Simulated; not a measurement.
**Ca⁺ in [Ar] 4s1: an all-electron calculation**

Wanted: eigenvalues, radial structure and energy terms of the calcium ion Ca+.

The numbers are computed with a radial shooting solver on a logarithmic mesh, Libxc functionals (Dirac Kohn-Sham, BP86, spin-unpolarised, spherical densities, finite nucleus), except any that are marked as measured or tabulated.

### 1 What is computed

* element: calcium (Z = 20)
* charge: +1
* electrons: 19
* configuration: [Ar] 4s1
* nuclear rms radius: 3.4776 fm

Outer shells as boxes (Hund's rule):

Ca⁺
```
[Ar] core
4s [↑ ]
```

### 2 Self-consistent calculation

Settings of this run:

```text
Z 20
configuration [Ar] 4s1 3d0 4p0 5s0 4f0
relativity Dirac
functional b88,p86
spin unpolarised
j_filling energy
nucleus finite rms 3.4776 fm
c 137.035999084
```

On the command line:

```
$ python run_ks.py task.json out
```

This one command runs every case of the session in turn.

Q: Predict the outcome of this run.

**Answer**, as computed:

| quantity | value |
| --- | --- |
| total energy | -680.38677 hartree |
| exchange-correlation share of it | 5.31 % |
| −T/E | 1.0079 |
| highest occupied level | 4s1/2, -9.134 eV |
| most extended occupied level | 4s1/2, <r> = 3.59 bohr |
| radius at density 0.001 e/bohr³ | 4.31 bohr |
| maxima of the radial density | 3 |
| ionisation energy, NIST | 11.872 (exp.) eV |

What this shows: 4 principal shells are occupied and 3 maxima appear in the radial density; where shells overlap, one shows as a shoulder or not at all. Relativity lifts −T/E to 1.008. Minus the highest eigenvalue, 9.134 eV, is 77 % of the tabulated ionisation energy (11.872 eV); the potential of a semilocal functional falls off too fast, so its top eigenvalue is too shallow. Spin polarisation and multiplet splitting are left out.

**Sources of the measured values.**

From NIST: ionisation energy of Ca⁺ 11.8717 eV.

Time and hardware: the run behind this took 0.1 s of wall time on one thread of Intel Xeon Platinum 8559C. The host was shared with other jobs, which can slow a run.
